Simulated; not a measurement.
# C2H4OSi: single points with varied inputs

How do the results and run time of C2H4OSi respond when the settings are drawn wide?

The runs use an electronic-structure code, Gaussian basis; the settings change from run to run.

## 1. The relaxed structure

The structure was relaxed beforehand with PBE0-D4 in a triple-zeta def2 set.

SMILES `C1=C[SiH2]O1`, 8 atoms, charge 0, spin multiplicity 1.

Atoms are counted from 1 here; the program's logs count them from 0.

Bond lengths: C1–C2 1.344 Å, C1–O4 1.379 Å, C1–H5 1.087 Å, C2–Si3 1.829 Å, C2–H6 1.076 Å, Si3–O4 1.715 Å, Si3–H7 1.483 Å, Si3–H8 1.483 Å. Angles: C2–C1–O4 111.2°, C2–C1–H5 132.5°, O4–C1–H5 116.3°, C1–C2–Si3 83.3°, C1–C2–H6 128.7°, Si3–C2–H6 148.0°, C2–Si3–O4 78.6°, C2–Si3–H7 120.2°, C2–Si3–H8 120.3°, O4–Si3–H7 111.9°, O4–Si3–H8 111.9°, H7–Si3–H8 109.6°, C1–O4–Si3 86.8°.

As a file:

```mol
C2H4OSi
  3D, bonds by distance, orders not assigned

  8  8  0  0  0  0  0  0  0  0999 V2000
   -0.6600    0.7757   -0.4834 C   0  0
    0.2315    0.8280    0.5206 C   0  0
    0.4384   -0.9503    0.1442 Si  0  0
   -0.7451   -0.4963   -1.0103 O   0  0
   -1.3008    1.5287   -0.9359 H   0  0
    0.5174    1.6718    1.1240 H   0  0
    1.6819   -1.4376   -0.5000 H   0  0
   -0.0711   -1.9771    1.0850 H   0  0
  1  2  8  0
  2  3  8  0
  3  4  8  0
  1  5  8  0
  2  6  8  0
  3  7  8  0
  3  8  8  0
  1  4  8  0
M  END
```

## 2. BLYP/6-31G

Options: coordinates scaled by 1.05, density fitting with def2-universal-jkfit.

The input, in.yaml:

```yaml
crystal:
  periodic: [false, false, false]
  atoms:
    - {symbol: C, position_ang: [-0.693032, 0.814481, -0.507586]}
    - {symbol: C, position_ang: [0.243082, 0.869368, 0.546611]}
    - {symbol: Si, position_ang: [0.460296, -0.997766, 0.151448]}
    - {symbol: O, position_ang: [-0.782319, -0.521092, -1.060806]}
    - {symbol: H, position_ang: [-1.365884, 1.605161, -0.982736]}
    - {symbol: H, position_ang: [0.543265, 1.755405, 1.180251]}
    - {symbol: H, position_ang: [1.766024, -1.509507, -0.524977]}
    - {symbol: H, position_ang: [-0.074622, -2.076005, 1.139206]}
basis:
  gaussian: {orbitals: 6-31G, fitting: {mean_field: def2-universal-jkfit}}
hamiltonian: {xc: {name: BLYP}}
output: {forces: true}
```

On the command line:

```console
dft run in.yaml --threads 2 --pin off --events-out ev --progress --plain --max-ram 4352MiB
```

Log (excerpt; [...] marks lines left out):

```text
Functional definition: BLYP
  name "BLYP"
  cite "Becke, Phys. Rev. A 38, 3098 (1988) doi:10.1103/PhysRevA.38.3098"
  cite "Lee, Yang & Parr, Phys. Rev. B 37, 785 (1988) doi:10.1103/PhysRevB.37.785"
[...]
427 factors; integrals over basis functions are off by at most 8.6e-2 eV
[...]
mean field -12058.32725815 eV, -443.1353533093 hartree, gradient 6.1e-5 eV, S^2 0.000000; 0 other end points of the search recorded, 0 dependent functions left out
[...]
reference -12058.32753824 eV, -443.1353636025 hartree; 19, 19 occupied and 29, 29 virtual orbitals, 427 factors
Total energy: -12058.32753824 eV, -443.1353636025 hartree
Atom 0 at    -0.693032     0.814481    -0.507586 Å, force     0.058298     1.675090     0.635205 eV/Å
Atom 1 at     0.243082     0.869368     0.546611 Å, force    -1.207985     0.513804    -1.161239 eV/Å
Atom 2 at     0.460296    -0.997766     0.151448 Å, force     1.454559    -1.260077     1.179874 eV/Å
Atom 3 at    -0.782319    -0.521092    -1.060806 Å, force    -0.510047     0.650086    -0.343012 eV/Å
Atom 4 at    -1.365884     1.605161    -0.982736 Å, force     0.858155    -1.058988     0.588604 eV/Å
Atom 5 at     0.543265     1.755405     1.180251 Å, force    -0.314712    -1.194568    -0.754832 eV/Å
Atom 6 at     1.766024    -1.509507    -0.524977 Å, force    -0.572250     0.213130     0.292268 eV/Å
Atom 7 at    -0.074622    -2.076005     1.139206 Å, force     0.233983     0.461524    -0.436867 eV/Å
Dipole moment:     0.214061     0.102327     0.271642 e Å
```

It took 0.65 s on 2 threads of Arm Neoverse V1, shared host.

Largest force 2.257 eV/Å, dipole 1.73 D.

## 3. wB97M-V/cc-pVDZ

Options: charge +1, multiplicity 2.

The input, in.yaml:

```yaml
crystal:
  periodic: [false, false, false]
  atoms:
    - {symbol: C, position_ang: [-0.660030, 0.775696, -0.483416]}
    - {symbol: C, position_ang: [0.231507, 0.827970, 0.520582]}
    - {symbol: Si, position_ang: [0.438377, -0.950254, 0.144236]}
    - {symbol: O, position_ang: [-0.745066, -0.496278, -1.010292]}
    - {symbol: H, position_ang: [-1.300842, 1.528724, -0.935940]}
    - {symbol: H, position_ang: [0.517395, 1.671814, 1.124048]}
    - {symbol: H, position_ang: [1.681928, -1.437625, -0.499978]}
    - {symbol: H, position_ang: [-0.071069, -1.977148, 1.084958]}
basis:
  gaussian: {orbitals: cc-pVDZ}
total_charge: 1
magnetization: {spin_polarized: true, initial_magnetization: 1}
hamiltonian: {xc: {name: wB97M-V}}
```

Launched as before.

Log (excerpt; [...] marks lines left out):

```text
Functional definition: wB97M-V
  name "wB97M-V"
  cite "Mardirossian & Head-Gordon, J. Chem. Phys. 144, 214110 (2016) doi:10.1063/1.4952647"
  cite "Becke, J. Chem. Phys. 107, 8554 (1997) doi:10.1063/1.475007"
  cite "Vydrov & Van Voorhis, J. Chem. Phys. 133, 244103 (2010) doi:10.1063/1.3521275"
  # Of w^i u^j: cxij and so on, Table III.
[...]
  gx(w, u) = 1 - cx + cx01*u + cx10*w
  gss(w, u) = css00 + css04*u^4 + css10*w + css20*w^2 + css43*w^4*u^3
  gos(w, u) = cos00 + cos10*w + (cos20 + cos21*u)*w^2 + (cos60 + cos61*u)*w^6
[...]
      + integral(e_c_pw_mod_opposite_spin*gos(b97_w_opposite, b97_u_opposite)) + vv10(b, c)
746 factors; integrals over basis functions are off by at most 8.3e-4 eV
246 factors; integrals over basis functions are off by at most 8.4e-6 eV
[...]
mean field -12051.63915919 eV, -442.8895702059 hartree, gradient 4.7e-5 eV, S^2 0.759621; 0 other end points of the search recorded, 0 dependent functions left out
reference -12051.63919640 eV, -442.8895715733 hartree; 19, 18 occupied and 61, 62 virtual orbitals, 746 factors
Total energy: -12051.63919640 eV, -442.8895715733 hartree
```

It took 10 s on 2 threads of Arm Neoverse V1, shared host.

⟨S²⟩ 0.760.

## 4. HSE06/def2-mTZVPP

Options: atoms shaken by 0.03 Å, density fitting with def2-universal-jkfit, D4 dispersion.

The input, in.yaml:

```yaml
crystal:
  periodic: [false, false, false]
  atoms:
    - {symbol: C, position_ang: [-0.698667, 0.762487, -0.492921]}
    - {symbol: C, position_ang: [0.210142, 0.833974, 0.503196]}
    - {symbol: Si, position_ang: [0.469974, -0.926147, 0.177950]}
    - {symbol: O, position_ang: [-0.709585, -0.507552, -1.038559]}
    - {symbol: H, position_ang: [-1.312795, 1.510294, -0.961350]}
    - {symbol: H, position_ang: [0.510779, 1.719178, 1.093514]}
    - {symbol: H, position_ang: [1.692837, -1.523703, -0.526788]}
    - {symbol: H, position_ang: [-0.097607, -2.008993, 1.086638]}
basis:
  gaussian: {orbitals: def2-mTZVPP, fitting: {mean_field: def2-universal-jkfit}}
hamiltonian: {xc: {name: HSE06}, dispersion: d4}
```

Launched as before.

Log (excerpt; [...] marks lines left out):

```text
Functional definition: HSE06
  name "HSE06"
  cite "Heyd, Scuseria & Ernzerhof, J. Chem. Phys. 118, 8207 (2003) doi:10.1063/1.1564060"
  cite "Krukau, Vydrov, Izmaylov & Scuseria, J. Chem. Phys. 125, 224106 (2006) doi:10.1063/1.2404663"
  cite "Heyd & Scuseria, J. Chem. Phys. 120, 7274 (2004) doi:10.1063/1.1668634"
  cite "Ernzerhof & Perdew, J. Chem. Phys. 109, 3313 (1998) doi:10.1063/1.476928"
  cite "Perdew, Burke & Ernzerhof, Phys. Rev. Lett. 77, 3865 (1996) doi:10.1103/PhysRevLett.77.3865"
  parent pbe
[...]
  # The whole range is PBE's own exchange, as in plane waves. The composition of these papers is wPBEh.
[...]
427 factors; integrals over basis functions are off by at most 8.8e-1 eV
427 factors; integrals over basis functions are off by at most 1.8e-7 eV
[...]
mean field -12056.01450750 eV, -443.0503612906 hartree, gradient 1.9e-5 eV, S^2 0.000000; 0 other end points of the search recorded, 0 dependent functions left out
reference -12056.01454393 eV, -443.0503626291 hartree; 19, 19 occupied and 90, 90 virtual orbitals, 427 factors
Total energy: -12056.12994662 eV, -443.0546036000 hartree
```

Run time: 1.4 s. Hardware: 2 threads of Arm Neoverse V1, shared host.

## 5. CAM-B3LYP/cc-pVTZ

This run has multiplicity 3, restricted open-shell orbitals, D3(BJ) with three-body dispersion, the search for lower states set to off.

The input, in.yaml:

```yaml
crystal:
  periodic: [false, false, false]
  atoms:
    - {symbol: C, position_ang: [-0.660030, 0.775696, -0.483416]}
    - {symbol: C, position_ang: [0.231507, 0.827970, 0.520582]}
    - {symbol: Si, position_ang: [0.438377, -0.950254, 0.144236]}
    - {symbol: O, position_ang: [-0.745066, -0.496278, -1.010292]}
    - {symbol: H, position_ang: [-1.300842, 1.528724, -0.935940]}
    - {symbol: H, position_ang: [0.517395, 1.671814, 1.124048]}
    - {symbol: H, position_ang: [1.681928, -1.437625, -0.499978]}
    - {symbol: H, position_ang: [-0.071069, -1.977148, 1.084958]}
basis:
  gaussian: {orbitals: cc-pVTZ}
magnetization: {spin_polarized: false, initial_magnetization: 2}
hamiltonian: {xc: {name: CAM-B3LYP}, dispersion: d3bjatm}
scf: {lower_state_search: off}
output: {forces: true}
```

The command is unchanged.

Log (excerpt; [...] marks lines left out):

```text
Functional definition: CAM-B3LYP
  name "CAM-B3LYP"
  cite "Yanai, Tew & Handy, Chem. Phys. Lett. 393, 51 (2004) doi:10.1016/j.cplett.2004.06.011"
  cite "Iikura, Tsuneda, Yanai & Hirao, J. Chem. Phys. 115, 3540 (2001) doi:10.1063/1.1383587"
  cite "Becke, Phys. Rev. A 38, 3098 (1988) doi:10.1103/PhysRevA.38.3098"
  cite "Lee, Yang & Parr, Phys. Rev. B 37, 785 (1988) doi:10.1103/PhysRevB.37.785"
  cite "Vosko, Wilk & Nusair, Can. J. Phys. 58, 1200 (1980) doi:10.1139/p80-159"
[...]
  # Exact exchange under (alpha + beta erf(omega r))/r, Becke's under what is left of 1/r.
[...]
1019 factors; their error is unknown
252 factors; integrals over basis functions are off by at most 1.5e-5 eV
[...]
mean field -12059.10217498 eV, -443.1638309776 hartree, gradient 4.9e-6 eV, S^2 2.000000; 0 other end points of the search recorded, 0 dependent functions left out
[...]
Total energy: -12059.21877741 eV, -443.1681160379 hartree
Atom 0 at    -0.660030     0.775696    -0.483416 Å, force    -6.838323     2.014379    -6.879411 eV/Å
Atom 1 at     0.231507     0.827970     0.520582 Å, force     5.063609    -0.851803     5.311700 eV/Å
Atom 2 at     0.438377    -0.950254     0.144236 Å, force     0.681465    -0.821795     0.474085 eV/Å
Atom 3 at    -0.745066    -0.496278    -1.010292 Å, force     0.770046     0.267686     0.943229 eV/Å
Atom 4 at    -1.300842     1.528724    -0.935940 Å, force     0.209812    -0.278598     0.137390 eV/Å
Atom 5 at     0.517395     1.671814     1.124048 Å, force     0.022852    -0.182930    -0.036889 eV/Å
Atom 6 at     1.681928    -1.437625    -0.499978 Å, force     0.006312    -0.085612     0.060253 eV/Å
Atom 7 at    -0.071069    -1.977148     1.084958 Å, force     0.084227    -0.061327    -0.010356 eV/Å
Dipole moment:     0.189140     0.070770     0.233345 e Å
Checks for a lower state left out: stability, starts, cluster_reference, orbital_swaps, neighbouring_geometries, increment
```

Run time: 5 s. Hardware: 2 threads of Arm Neoverse V1, shared host; peak memory 0.43 GiB.

Largest force 9.907 eV/Å, dipole 1.48 D.

(Part 1 of 2 ends here.)
